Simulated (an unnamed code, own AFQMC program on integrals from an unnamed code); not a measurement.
# PtH₂O (singlet): AFQMC on the coupled-cluster ladder at scale of all distances = 1.000, def2-SVP, part 2 of 2

unnamed code, Gaussian basis, and an in-house AFQMC program on its integrals; all values are calculated; def2-SVP, frozen cores. Earlier steps stand in the parts before.

## 13. CCSD(T) on UHF

Input file in.yaml:

```yaml
crystal:
  periodic: [false, false, false]
  atoms:
    - {symbol: Pt, position_ang: [0.004818, 0.000000, 0.174084]}
    - {symbol: O, position_ang: [-0.110390, 0.000000, -1.857469]}
    - {symbol: H, position_ang: [0.409891, -0.777259, -2.104556]}
    - {symbol: H, position_ang: [0.409892, 0.777259, -2.104556]}
basis:
  gaussian: {orbitals: def2-SVP}
magnetization: {spin_polarized: true, initial_magnetization: 0}
correlation: {method: ccsd_t, electrons: outside_noble_gas, hamiltonian_folder: ham}
```

Started as:

```
> dft run in.yaml --threads 1 --pin off --events-out ev --progress --plain --max-ram 16896MiB --backend cuda --devices 0, --max-vram 18GiB
```

The program printed (excerpt; [...] marks lines left out):

```text
Functional definition: HF
  name "HF"
  cite "Fock, Z. Phys. 61, 126 (1930) doi:10.1007/BF01340294"
  parent pbe
[...]
558 factors; integrals over basis functions are off by at most 8.3e-4 eV
[...]
mean field -5288.12437817 eV, -194.3349864782 hartree, gradient 2.3e-6 eV, S^2 0.669493; 22 other end points of the search recorded, 0 dependent functions left out
determinant -5288.12437817 eV, -194.3349864782 hartree, with singles and doubles -5300.16831117 eV, -194.7775928524 hartree
determinant -5287.63345868 eV, -194.3169455198 hartree, with singles and doubles -5299.27093835 eV, -194.7446150096 hartree
determinant -5287.33472656 eV, -194.3059673169 hartree, with singles and doubles -5299.03362913 eV, -194.7358940564 hartree
determinant -5287.21328368 eV, -194.3015043734 hartree, with singles and doubles -5298.87727367 eV, -194.7301480992 hartree
determinant -5284.85184961 eV, -194.2147232719 hartree, with singles and doubles -5295.88394303 eV, -194.6201452272 hartree
determinant -5284.78542549 eV, -194.2122822306 hartree, with singles and doubles -5295.82567779 eV, -194.6180040194 hartree
determinant -5287.85978982 eV, -194.3252630359 hartree, with singles and doubles -5300.25178074 eV, -194.7806603025 hartree
5 core orbitals not correlated: weight in the atoms' cores, before any rotation towards them, 0.999 or more for the frozen orbitals, at most 0.000 for the correlated occupied ones
reference -5288.12437817 eV, -194.3349864782 hartree; 9, 9 occupied and 42, 42 virtual orbitals, 558 factors
second order -11.86243632 eV of doubles, -0.00000000 eV of singles
cycle   1  -12.05202630 eV  change   -8.1e-3 eV  update   1.1e-2
[...]
cycle  15  -12.10571808 eV  change   -1.4e-5 eV  update   1.5e-5
perturbative correction -0.29129878 eV, -0.0107050328 hartree
Total energy: -5300.52139503 eV, -194.7905684449 hartree
```

Run time: 8.5 s. Hardware: 1 × NVIDIA H100 80GB HBM3 with 1 thread of AMD EPYC 7R13 (Zen 3), shared host; peak host memory 1.6 GiB.

From the report: ⟨S²⟩ of the determinant 0.669 (pure singlet: 0.00); correlation -12.3970 eV; T1 0.072; largest double amplitude 0.07. The determinant is far from a pure spin state, so its energy mixes those of several spin states (harmless only where they are near-degenerate, as at dissociation).

This run also writes the integrals to the folder ham.

## 14. CCSDT(Q) on UHF

Edit in.yaml of step 13 so:

```diff
@@ -10,2 +10,2 @@
 magnetization: {spin_polarized: true, initial_magnetization: 0}
-correlation: {method: ccsd_t, electrons: outside_noble_gas, hamiltonian_folder: ham}
+correlation: {method: ccsdt_q, electrons: outside_noble_gas}
```

Same command.

The program printed (excerpt; [...] marks lines left out):

```text
Functional definition: HF
  name "HF"
  cite "Fock, Z. Phys. 61, 126 (1930) doi:10.1007/BF01340294"
  parent pbe
[...]
1046 factors; integrals over basis functions are off by at most 1.9e-7 eV
[...]
mean field -5288.12452568 eV, -194.3349918991 hartree, gradient 2.3e-6 eV, S^2 0.669494; 22 other end points of the search recorded, 0 dependent functions left out
determinant -5288.12452568 eV, -194.3349918991 hartree, with singles and doubles -5300.16848780 eV, -194.7775993434 hartree
determinant -5287.63359283 eV, -194.3169504497 hartree, with singles and doubles -5299.27109685 eV, -194.7446208342 hartree
determinant -5287.33486146 eV, -194.3059722744 hartree, with singles and doubles -5299.03379015 eV, -194.7358999740 hartree
determinant -5287.21342043 eV, -194.3015093990 hartree, with singles and doubles -5298.87743689 eV, -194.7301540977 hartree
determinant -5284.85199425 eV, -194.2147285873 hartree, with singles and doubles -5295.88404744 eV, -194.6201490644 hartree
determinant -5284.78556763 eV, -194.2122874541 hartree, with singles and doubles -5295.82584285 eV, -194.6180100852 hartree
determinant -5287.85993734 eV, -194.3252684572 hartree, with singles and doubles -5300.25195765 eV, -194.7806668039 hartree
5 core orbitals not correlated: weight in the atoms' cores, before any rotation towards them, 0.999 or more for the frozen orbitals, at most 0.000 for the correlated occupied ones
reference -5288.12452568 eV, -194.3349918991 hartree; 9, 9 occupied and 42, 42 virtual orbitals, 1046 factors
second order -11.86249065 eV of doubles, -0.00000000 eV of singles
cycle   1  -11.56842114 eV  change    2.9e-1 eV  update   1.1e-1
[...]
cycle  37  -12.45460761 eV  change    1.4e-6 eV  update   5.4e-7
perturbative correction -0.03254056 eV, -0.0011958435 hartree
Total energy: -5300.61167384 eV, -194.7938861301 hartree
```

Wall time 20 s (1 × NVIDIA H100 80GB HBM3 with 1 thread of AMD EPYC 7R13 (Zen 3), shared host); peak host memory 1.6 GiB.

From the report: ⟨S²⟩ of the determinant 0.669 (pure singlet: 0.00); correlation -12.4871 eV; T1 0.089; largest double amplitude 0.12. The determinant is far from a pure spin state, so its energy mixes those of several spin states (harmless only where they are near-degenerate, as at dissociation).

## 15. All levels side by side

On the RHF determinant, counted from CCSDT(Q) (a yardstick, not exact):

```csv
level,energy (eV),from CCSDT(Q) (meV),statistical error (meV)
HF,-5287.8598,+12763.2,
MP2,-5300.3689,+254.1,
CCSD,-5300.2541,+369.0,
CCSD(T),-5300.5813,+41.8,
CCSDT(Q),-5300.6230,0.0,
"Phaseless AFQMC, CISD trial, step 0.005, 4000 walkers",-5300.6267,-3.7,6.4
"Phaseless AFQMC, single-determinant trial, step 0.005, 4000 walkers",-5300.7718,-148.8,38.0
```

The functionals' totals stand on their own zeros and serve differences with other points: PBE -5322.747 eV; r2SCAN -5323.938 eV; PBE0 -5321.253 eV; B3LYP -5324.999 eV; wB97M-V -5320.413 eV; B2PLYP -5315.194 eV.

## 16. What came out

The summary covers parts 1 to 2.

| quantity | value |
| --- | --- |
| CCSD(T) on RHF from CCSDT(Q) | +41.8 meV |
| Phaseless AFQMC, CISD trial on RHF from CCSDT(Q) | -3.7 ± 6.4 meV |
| Phaseless AFQMC, single-determinant trial on RHF from CCSDT(Q) | -148.8 ± 38.0 meV |

In words: On RHF the phaseless walk with the CISD trial lies -3.7 meV from CCSDT(Q), within three error bars. A single-determinant trial moves the result by -145.1 meV. Error bars are statistical and leave out the constraint, the time step and what remains of the start. Pt carries a core potential, and spin-orbit coupling is left out.
